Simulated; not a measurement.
# GaP: Re on a Ga site

What does Re on a Ga site do to the electrons of GaP? The defect is relaxed in a supercell and its densities are compared with the perfect crystal's.

Computed with an electronic-structure code (DFT PBE, scalar-relativistic, plane waves, PAW, unless a step's input says otherwise).

**1. The structure to begin with**

Symmetry: F-43m, No. 216, cubic system. The conventional cell has a = 5.451 Å, b = 5.451 Å, c = 5.451 Å, α = 90.00°, β = 90.00°, γ = 90.00°. Ga (site symmetry -43m) is surrounded by 4 P at 2.36 Å. P (site symmetry -43m) has 4 Ga at 2.36 Å as nearest neighbours.

As a file:

```cif
data_structure
_symmetry_space_group_name_H-M 'P 1'
_symmetry_Int_Tables_number 1
_cell_length_a 11.5623
_cell_length_b 11.5623
_cell_length_c 11.5623
_cell_angle_alpha 60.000
_cell_angle_beta 60.000
_cell_angle_gamma 60.000
_cell_volume 1092.98
loop_
_atom_site_label
_atom_site_type_symbol
_atom_site_fract_x
_atom_site_fract_y
_atom_site_fract_z
_atom_site_occupancy
Ga1 Ga 0.00000 0.00000 0.00000 1
Ga2 Ga 0.00000 0.00000 0.33333 1
Ga3 Ga 0.00000 0.00000 0.66667 1
Ga4 Ga 0.00000 0.33333 0.00000 1
Ga5 Ga 0.00000 0.33333 0.33333 1
Ga6 Ga 0.00000 0.33333 0.66667 1
Ga7 Ga 0.00000 0.66667 0.00000 1
Ga8 Ga 0.00000 0.66667 0.33333 1
Ga9 Ga 0.00000 0.66667 0.66667 1
Ga10 Ga 0.33333 0.00000 0.00000 1
Ga11 Ga 0.33333 0.00000 0.33333 1
Ga12 Ga 0.33333 0.00000 0.66667 1
Ga13 Ga 0.33333 0.33333 0.00000 1
Ga14 Ga 0.33333 0.33333 0.33333 1
Ga15 Ga 0.33333 0.33333 0.66667 1
Ga16 Ga 0.33333 0.66667 0.00000 1
Ga17 Ga 0.33333 0.66667 0.33333 1
Ga18 Ga 0.33333 0.66667 0.66667 1
Ga19 Ga 0.66667 0.00000 0.00000 1
Ga20 Ga 0.66667 0.00000 0.33333 1
Ga21 Ga 0.66667 0.00000 0.66667 1
Ga22 Ga 0.66667 0.33333 0.00000 1
Ga23 Ga 0.66667 0.33333 0.33333 1
Ga24 Ga 0.66667 0.33333 0.66667 1
Ga25 Ga 0.66667 0.66667 0.00000 1
Ga26 Ga 0.66667 0.66667 0.33333 1
Ga27 Ga 0.66667 0.66667 0.66667 1
P1 P 0.08333 0.08333 0.08333 1
P2 P 0.08333 0.08333 0.41667 1
P3 P 0.08333 0.08333 0.75000 1
P4 P 0.08333 0.41667 0.08333 1
P5 P 0.08333 0.41667 0.41667 1
P6 P 0.08333 0.41667 0.75000 1
P7 P 0.08333 0.75000 0.08333 1
P8 P 0.08333 0.75000 0.41667 1
P9 P 0.08333 0.75000 0.75000 1
P10 P 0.41667 0.08333 0.08333 1
P11 P 0.41667 0.08333 0.41667 1
P12 P 0.41667 0.08333 0.75000 1
P13 P 0.41667 0.41667 0.08333 1
P14 P 0.41667 0.41667 0.41667 1
P15 P 0.41667 0.41667 0.75000 1
P16 P 0.41667 0.75000 0.08333 1
P17 P 0.41667 0.75000 0.41667 1
P18 P 0.41667 0.75000 0.75000 1
P19 P 0.75000 0.08333 0.08333 1
P20 P 0.75000 0.08333 0.41667 1
P21 P 0.75000 0.08333 0.75000 1
P22 P 0.75000 0.41667 0.08333 1
P23 P 0.75000 0.41667 0.41667 1
P24 P 0.75000 0.41667 0.75000 1
P25 P 0.75000 0.75000 0.08333 1
P26 P 0.75000 0.75000 0.41667 1
P27 P 0.75000 0.75000 0.75000 1
```

The runs take a perfect supercell of 54 atoms; the defect goes to fractional position (0.000, 0.000, 0.000).

**2. The perfect supercell**

input.yaml

```yaml
crystal:
  lattice:
    - [0.0, 8.17575, 8.17575]
    - [8.17575, 0.0, 8.17575]
    - [8.17575, 8.17575, 0.0]
  atoms:
    - { symbol: Ga, position: [0.0, 0.0, 0.0] }
    - { symbol: Ga, position: [0.0, 0.0, 0.333333] }
    - { symbol: Ga, position: [0.0, 0.0, 0.666667] }
    - { symbol: Ga, position: [0.0, 0.333333, 0.0] }
    - { symbol: Ga, position: [0.0, 0.333333, 0.333333] }
    - { symbol: Ga, position: [0.0, 0.333333, 0.666667] }
    - { symbol: Ga, position: [0.0, 0.666667, 0.0] }
    - { symbol: Ga, position: [0.0, 0.666667, 0.333333] }
    - { symbol: Ga, position: [0.0, 0.666667, 0.666667] }
    - { symbol: Ga, position: [0.333333, 0.0, 0.0] }
    - { symbol: Ga, position: [0.333333, 0.0, 0.333333] }
    - { symbol: Ga, position: [0.333333, 0.0, 0.666667] }
    - { symbol: Ga, position: [0.333333, 0.333333, 0.0] }
    - { symbol: Ga, position: [0.333333, 0.333333, 0.333333] }
    - { symbol: Ga, position: [0.333333, 0.333333, 0.666667] }
    - { symbol: Ga, position: [0.333333, 0.666667, 0.0] }
    - { symbol: Ga, position: [0.333333, 0.666667, 0.333333] }
    - { symbol: Ga, position: [0.333333, 0.666667, 0.666667] }
    - { symbol: Ga, position: [0.666667, 0.0, 0.0] }
    - { symbol: Ga, position: [0.666667, 0.0, 0.333333] }
    - { symbol: Ga, position: [0.666667, 0.0, 0.666667] }
    - { symbol: Ga, position: [0.666667, 0.333333, 0.0] }
    - { symbol: Ga, position: [0.666667, 0.333333, 0.333333] }
    - { symbol: Ga, position: [0.666667, 0.333333, 0.666667] }
    - { symbol: Ga, position: [0.666667, 0.666667, 0.0] }
    - { symbol: Ga, position: [0.666667, 0.666667, 0.333333] }
    - { symbol: Ga, position: [0.666667, 0.666667, 0.666667] }
    - { symbol: P, position: [0.083333, 0.083333, 0.083333] }
    - { symbol: P, position: [0.083333, 0.083333, 0.416667] }
    - { symbol: P, position: [0.083333, 0.083333, 0.75] }
    - { symbol: P, position: [0.083333, 0.416667, 0.083333] }
    - { symbol: P, position: [0.083333, 0.416667, 0.416667] }
    - { symbol: P, position: [0.083333, 0.416667, 0.75] }
    - { symbol: P, position: [0.083333, 0.75, 0.083333] }
    - { symbol: P, position: [0.083333, 0.75, 0.416667] }
    - { symbol: P, position: [0.083333, 0.75, 0.75] }
    - { symbol: P, position: [0.416667, 0.083333, 0.083333] }
    - { symbol: P, position: [0.416667, 0.083333, 0.416667] }
    - { symbol: P, position: [0.416667, 0.083333, 0.75] }
    - { symbol: P, position: [0.416667, 0.416667, 0.083333] }
    - { symbol: P, position: [0.416667, 0.416667, 0.416667] }
    - { symbol: P, position: [0.416667, 0.416667, 0.75] }
    - { symbol: P, position: [0.416667, 0.75, 0.083333] }
    - { symbol: P, position: [0.416667, 0.75, 0.416667] }
    - { symbol: P, position: [0.416667, 0.75, 0.75] }
    - { symbol: P, position: [0.75, 0.083333, 0.083333] }
    - { symbol: P, position: [0.75, 0.083333, 0.416667] }
    - { symbol: P, position: [0.75, 0.083333, 0.75] }
    - { symbol: P, position: [0.75, 0.416667, 0.083333] }
    - { symbol: P, position: [0.75, 0.416667, 0.416667] }
    - { symbol: P, position: [0.75, 0.416667, 0.75] }
    - { symbol: P, position: [0.75, 0.75, 0.083333] }
    - { symbol: P, position: [0.75, 0.75, 0.416667] }
    - { symbol: P, position: [0.75, 0.75, 0.75] }
basis:
  ecutwfc: 420
  fft_grid_basis: typed
kpoints:
  mp_grid: { grid: [1, 1, 1] }
hamiltonian:
  xc: pbe
  pseudopotentials: { kind: paw }
scf:
  occupations: { method: gaussian, width: 0.05 }
output:
  forces: true
  stress: false
  eigenvalues: true
  bader: false
  write_density: true
  volumetric_format: npy
```

On the command line:

```console
dft run input.yaml --threads 8 --pin off --max-ram 16384MiB --backend cpu --events-out ev --progress --plain --runs-dir out
```

The log of the run (excerpt; [...] marks lines left out):

```text
Warning: the atoms were moved onto the symmetric positions of the space group found under crystal.symmetry.tolerance 1.0e-5 (fractional; no operation is sought that the atoms, as they stand in a round, miss by more than twice it, and no atom is moved by as much as it), and the run uses [...]
Warning: RAYON_NUM_THREADS=8 ignored (pool sized by the plan → 8); use --threads N
[...]
Pseudopotentials: kind: paw
Pseudopotential: Ga, paw, valence charge 13, recommended cutoff 420 eV (normal), Ga.paw
Pseudopotential: P, paw, valence charge 5, recommended cutoff 420 eV (normal), P.paw
Functional definition: PBE
[...]
Crystal: 54 atoms, lattice volume = 1092.981 Å³
Basis set: ecut = 420 eV, 21331 PW (Γ), exchange–correlation on 160×160×160 points (8 copies of the dense FFT grid, shifted against one another)
[...]
k-points: 1
[...]
SCF iter   1: F=—  HF=-122554.375160 eV  |F-HF|=—  |Δ(HF+E_count)|=         —  Δρ=4.86e-3  dr2=3.73e-1  ethr=1.77e-3  ⟨swp⟩=9.0  Hψ=1367  notcnv=0
[...]
SCF iter   8: F=-122554.278903 eV  HF=-122554.278903 eV  |F-HF|=9.84e-9  |Δ(HF+E_count)|=   3.11e-7  Δρ=5.12e-7  dr2=1.90e-9  ethr=1.03e-11  ⟨swp⟩=2.0  Hψ=792  notcnv=0
[...]
SCF converged after 8 iterations
Free energy (F): -122554.278903 eV
[...]
E sigma→0 (E₀):  -122554.278903 eV
Fermi energy:    8.056502 eV
[...]
--- Forces (eV/Å), atoms counted from 1 ---
  atom   1  Ga    -0.00000000     0.00000000     0.00000000
  atom   2  Ga     0.00000000     0.00000000     0.00000000
  atom   3  Ga     0.00000000     0.00000000     0.00000000
  atom   4  Ga     0.00000000     0.00000000     0.00000000
  atom   5  Ga    -0.00000000     0.00000000     0.00000000
  atom   6  Ga     0.00000000     0.00000000     0.00000000
  atom   7  Ga    -0.00000000     0.00000000     0.00000000
  atom   8  Ga    -0.00000000     0.00000000     0.00000000
[...]
--- Band table (eV) ---
[...]
```

Wall time 7.7 s (8 threads of Arm Neoverse N1, shared host); peak memory 1.3 GiB.

**3. Relaxing the defect cell**

Atoms within 3.2 Å of the site are nudged at random by about 0.03 Å and given small starting moments, so that symmetry and spin can break.

Changes to input.yaml since step 2:

```diff
@@ -6,3 +6,3 @@
   atoms:
-    - { symbol: Ga, position: [0.0, 0.0, 0.0] }
+    - { symbol: Re, position: [-0.0021024653, -0.006534041, 0.0051269259], spin: 0.5 }
     - { symbol: Ga, position: [0.0, 0.0, 0.333333] }
@@ -33,5 +33,5 @@
     - { symbol: Ga, position: [0.666667, 0.666667, 0.666667] }
-    - { symbol: P, position: [0.083333, 0.083333, 0.083333] }
+    - { symbol: P, position: [0.0861021577, 0.0793384736, 0.0854041657], spin: 0.5 }
     - { symbol: P, position: [0.083333, 0.083333, 0.416667] }
-    - { symbol: P, position: [0.083333, 0.083333, 0.75] }
+    - { symbol: P, position: [0.0810910375, 0.0837573165, 0.7552171713], spin: 0.5 }
     - { symbol: P, position: [0.083333, 0.416667, 0.083333] }
@@ -39,3 +39,3 @@
     - { symbol: P, position: [0.083333, 0.416667, 0.75] }
-    - { symbol: P, position: [0.083333, 0.75, 0.083333] }
+    - { symbol: P, position: [0.0847504066, 0.7493280124, 0.0847745369], spin: 0.5 }
     - { symbol: P, position: [0.083333, 0.75, 0.416667] }
@@ -51,3 +51,3 @@
     - { symbol: P, position: [0.416667, 0.75, 0.75] }
-    - { symbol: P, position: [0.75, 0.083333, 0.083333] }
+    - { symbol: P, position: [0.7463441027, 0.0844542511, 0.0878648376], spin: 0.5 }
     - { symbol: P, position: [0.75, 0.083333, 0.416667] }
@@ -60,2 +60,4 @@
     - { symbol: P, position: [0.75, 0.75, 0.75] }
+magnetization:
+  spin_polarized: true
 basis:
@@ -73,5 +75,10 @@
   stress: false
-  eigenvalues: true
+  eigenvalues: false
   bader: false
-  write_density: true
+  write_density: false
   volumetric_format: npy
+  populations: true
+relax:
+  adjacent_minimum: "off"
+  max_steps: 25
+  f_tol: 0.05
```

On the command line:

```console
dft run input.yaml --threads 8 --pin off --max-ram 16384MiB --backend cpu --events-out ev --progress --plain --runs-dir out
```

The log of the run:

```text
settings of this run that can trade accuracy for cost: output.eigenvalues: false. Do not mix this run's numbers with those of runs without the same settings; the input reference describes each key
Warning: RAYON_NUM_THREADS=8 ignored (pool sized by the plan → 8); use --threads N
Engine: dft, aarch64-unknown-linux-gnu
[... 1 set-up line as earlier in the session ...]
Pseudopotential: Re, paw, valence charge 15, recommended cutoff 420 eV (normal), Re.paw
[... 3 set-up lines as earlier in the session ...]
  parameter kappa = 0.804
  parameter beta = 0.06672455060314922
  exchange = pbe_x(kappa = kappa, mu = beta*pi^2/3)
  correlation = pbe_c(beta = beta)
Crystal: 54 atoms, lattice volume = 1092.981 Å³
Basis set: ecut = 420 eV, 21331 PW (Γ), exchange–correlation on 160×160×160 points (8 copies of the dense FFT grid, shifted against one another)
Bands: 300, of which v1, the nominal top of the filled ones, is band 244 counted from 1 (243 counted from 0)
Symmetry: 1 space group operations
Space group: P1 (ITA 1), of the structure as read, at distance tolerance 1.0e-4 Å
Magnetic group: BNS 1.1 (UNI 1), of the structure as read, at distance tolerance 1.0e-4 Å
k-points: 1
Non-local potential: Re, projectors of the file, l = 0: 3, l = 1: 2, l = 2: 2, l = 3: 1
Non-local potential: Ga, projectors of the file, l = 0: 2, l = 1: 2, l = 2: 3, l = 3: 1
Non-local potential: P, projectors of the file, l = 0: 2, l = 1: 2, l = 2: 2
PAW form: soft (Blöchl's): semilocal exchange-correlation on the pseudo side does not see the compensation charge
PAW one-centre angular grid: Re, 590 points (default); XC on 64 Gauss nodes
PAW one-centre angular grid: Ga, 590 points (default); XC on 64 Gauss nodes
PAW one-centre angular grid: P, 110 points (default); XC on 64 Gauss nodes
Initial density: superposition of atomic densities (chi_scale 0.1, normalization cell)
Starting moments: Σ|m| = 2.5 μB on 5 of 54 sites
Initial wavefunctions: pseudopotential atomic-orbital guess
Functional: x = pbe(κ = 0.804, μ = 0.2195149727645171), c = pbe(β = 0.06672455060314922)
SCF iter   1: F=—  HF=-129638.125065 eV  |F-HF|=—  |Δ(HF+E_count)|=         —  Δρ=2.51e-2 (↑2.46e-2 ↓2.51e-2)  dr2=3.17e1  dr2_m=1.26e-1  M=0.000 μB ∫|m|=0.727 μB  β_m=0.30  ethr=3.10e-3  ⟨swp⟩=8.0  Hψ=2450  notcnv=0
Mixer restart at iter 1: flushing history
preconditioner: auto → Resta (q_TF=auto, 2.385 Å⁻¹)  ε∞=4.6  [insulator: Δε(μ)=1.078 eV  Ē_g=12.978 eV  σ=0.050 eV  W_gap=1.00  n_scr=258 (ndim 8)  ℏωp=24.6 eV  f_vac=0.000  D(μ)=0.00/eV (n_scr^D=0)  ε∞_Penn≈4.6]
spin=Collinear: Resta preconditioning applied to the charge; magnetization (m = ρ↑ − ρ↓) channel mixes plain (no charge-response kernel on spin).
SCF iter   2: F=—  HF=-129637.030073 eV  |F-HF|=—  |Δ(HF+E_count)|=    1.09e0  Δρ=1.85e-2 (↑1.79e-2 ↓1.85e-2)  dr2=1.50e1  dr2_m=7.04e-2  M=0.000 μB ∫|m|=0.579 μB  β_m=0.60  ethr=3.10e-3  ⟨swp⟩=2.5  Hψ=799  notcnv=0  defer=104
SCF iter   3: F=—  HF=-129639.100549 eV  |F-HF|=—  |Δ(HF+E_count)|=    2.07e0  Δρ=4.50e-3 (↑4.30e-3 ↓4.50e-3)  dr2=9.35e-1  dr2_m=3.52e-3  M=0.000 μB ∫|m|=0.192 μB  β_m=0.60  ethr=3.07e-3  ⟨swp⟩=2.5  Hψ=794  notcnv=0  defer=104
SCF iter   4: F=—  HF=-129639.103933 eV  |F-HF|=—  |Δ(HF+E_count)|=   3.38e-3  Δρ=1.81e-3 (↑1.81e-3 ↓1.80e-3)  dr2=1.94e-1  dr2_m=4.23e-4  M=0.000 μB ∫|m|=0.101 μB  β_m=0.65  ethr=1.92e-4  ⟨swp⟩=3.0  Hψ=1186  notcnv=0  defer=104
SCF iter   5: F=—  HF=-129639.163413 eV  |F-HF|=—  |Δ(HF+E_count)|=         —  Δρ=6.35e-4 (↑6.35e-4 ↓6.29e-4)  dr2=2.25e-2  dr2_m=1.85e-4  M=0.000 μB ∫|m|=0.029 μB  β_m=0.65  ethr=3.98e-5  ⟨swp⟩=2.0  Hψ=1067  notcnv=0  defer=104
SCF iter   6: F=—  HF=-129639.189113 eV  |F-HF|=—  |Δ(HF+E_count)|=   2.57e-2  Δρ=3.58e-4 (↑3.53e-4 ↓3.58e-4)  dr2=6.36e-3  dr2_m=3.75e-5  M=0.000 μB ∫|m|=0.014 μB  β_m=0.83  ethr=4.62e-6  ⟨swp⟩=2.0  Hψ=820  notcnv=0  defer=104
[... 121 lines left out ...]
    - { symbol: Ga, position: [0.6666014816277666, 0.666466646627188, 0.6670073818021587] }
    - { symbol: P, position: [0.08039435952071891, 0.08027577912998554, 0.08084736954527372] }
    - { symbol: P, position: [0.08261000827715516, 0.08251046248912487, 0.4177165694927319] }
    - { symbol: P, position: [0.08027043155347635, 0.08017255101036569, 0.7592272414226883] }
    - { symbol: P, position: [0.08261250699728181, 0.4171841129335323, 0.08302441149179299] }
    - { symbol: P, position: [0.08257561108712222, 0.4172401437594184, 0.4176722075581727] }
    - { symbol: P, position: [0.08358313043833487, 0.4165458383894989, 0.7501218853999951] }
    - { symbol: P, position: [0.08023425748223856, 0.758812322030106, 0.08065002634271978] }
    - { symbol: P, position: [0.08360113083608828, 0.7496022726366842, 0.4170687633475036] }
    - { symbol: P, position: [0.08362596953658757, 0.7495934065293963, 0.7501344014454923] }
    - { symbol: P, position: [0.4173035205912149, 0.08250055926189973, 0.08303246128133884] }
    - { symbol: P, position: [0.4172582500209079, 0.08248513861935325, 0.4177379241523054] }
    - { symbol: P, position: [0.41664442100576177, 0.08346359953094024, 0.7501558605447247] }
    - { symbol: P, position: [0.41728168435271623, 0.4172167181575492, 0.08299032537350454] }
    - { symbol: P, position: [0.41663733997491725, 0.4165028886343667, 0.4170235155463903] }
    - { symbol: P, position: [0.4166284676893277, 0.4164934081168856, 0.750258850530671] }
    - { symbol: P, position: [0.4166367130614189, 0.7496220304631017, 0.08399047114806368] }
    - { symbol: P, position: [0.41663592426784146, 0.7497186750315394, 0.4170218092224962] }
    - { symbol: P, position: [0.41665204703070546, 0.749594830745664, 0.7501422340423665] }
    - { symbol: P, position: [0.7587557399545476, 0.08015776450204981, 0.08075049520033473] }
    - { symbol: P, position: [0.7497366128434403, 0.08345651114897212, 0.4170546261471094] }
    - { symbol: P, position: [0.7497221235456076, 0.08349041550543423, 0.7501264398487725] }
    - { symbol: P, position: [0.7497289809191678, 0.41655135758131484, 0.08396817768391918] }
    - { symbol: P, position: [0.7498406147793184, 0.4165013258233896, 0.4170279585685076] }
    - { symbol: P, position: [0.7497338154504836, 0.4165324059720219, 0.7501283502069431] }
    - { symbol: P, position: [0.7497385996095954, 0.7495907890528785, 0.08401069131226824] }
    - { symbol: P, position: [0.749730078720824, 0.7496001119816608, 0.4170568949954775] }
    - { symbol: P, position: [0.7499175367430447, 0.7498201589743677, 0.7503058965881334] }
--- Löwdin populations: 54 sites ---
  site symbol       q [e]    m [muB]
     0     Re     14.8440     0.0000
     1     Ga     12.9545    -0.0000
     2     Ga     12.9545    -0.0000
     3     Ga     12.9545    -0.0000
     4     Ga     12.9023     0.0000
     5     Ga     12.9547    -0.0000
     6     Ga     12.9545     0.0000
     7     Ga     12.9547     0.0000
     8     Ga     12.8966     0.0000
     9     Ga     12.9545    -0.0000
    10     Ga     12.9023     0.0000
    11     Ga     12.9546    -0.0000
    12     Ga     12.9023    -0.0000
    13     Ga     12.9023    -0.0000
    14     Ga     12.9030     0.0000
    15     Ga     12.9547     0.0000
    16     Ga     12.9030     0.0000
    17     Ga     12.9030     0.0000
    18     Ga     12.9544     0.0000
    19     Ga     12.9546    -0.0000
    20     Ga     12.8966     0.0000
    21     Ga     12.9547     0.0000
    22     Ga     12.9030     0.0000
    23     Ga     12.9030     0.0000
    24     Ga     12.8966     0.0000
    25     Ga     12.9030    -0.0000
    26     Ga     12.8965    -0.0000
    27      P      4.9366     0.0000
    28      P      5.0182    -0.0000
    29      P      4.9360     0.0000
    30      P      5.0182    -0.0000
    31      P      5.0182    -0.0000
    32      P      5.0443    -0.0000
    33      P      4.9358    -0.0000
    34      P      5.0444    -0.0000
    35      P      5.0444    -0.0000
    36      P      5.0182    -0.0000
    37      P      5.0182     0.0000
    38      P      5.0443    -0.0000
    39      P      5.0182     0.0000
    40      P      5.0471    -0.0000
    41      P      5.0471    -0.0000
    42      P      5.0444    -0.0000
    43      P      5.0471    -0.0000
    44      P      5.0444     0.0000
    45      P      4.9361    -0.0000
    46      P      5.0443    -0.0000
    47      P      5.0444    -0.0000
    48      P      5.0443    -0.0000
    49      P      5.0471    -0.0000
    50      P      5.0444     0.0000
    51      P      5.0444     0.0000
    52      P      5.0444     0.0000
    53      P      5.0482    -0.0000
  spilling = 0.003002 (of n_electrons = 488.000000)
settings of this run that can trade accuracy for cost: output.eigenvalues: false. Do not mix this run's numbers with those of runs without the same settings; the input reference describes each key
```

Run time: 61 s. Hardware: 8 threads of Arm Neoverse N1, shared host; peak memory 2.1 GiB.

```
step  energy from step 1 (eV)  largest force component (eV/Å)
   1                    0.000                           1.335
   2                   -0.291                           0.640
   3                   -0.323                           0.061
   4                   -0.325                           0.006
```

(Part 1 of 3 ends here.)
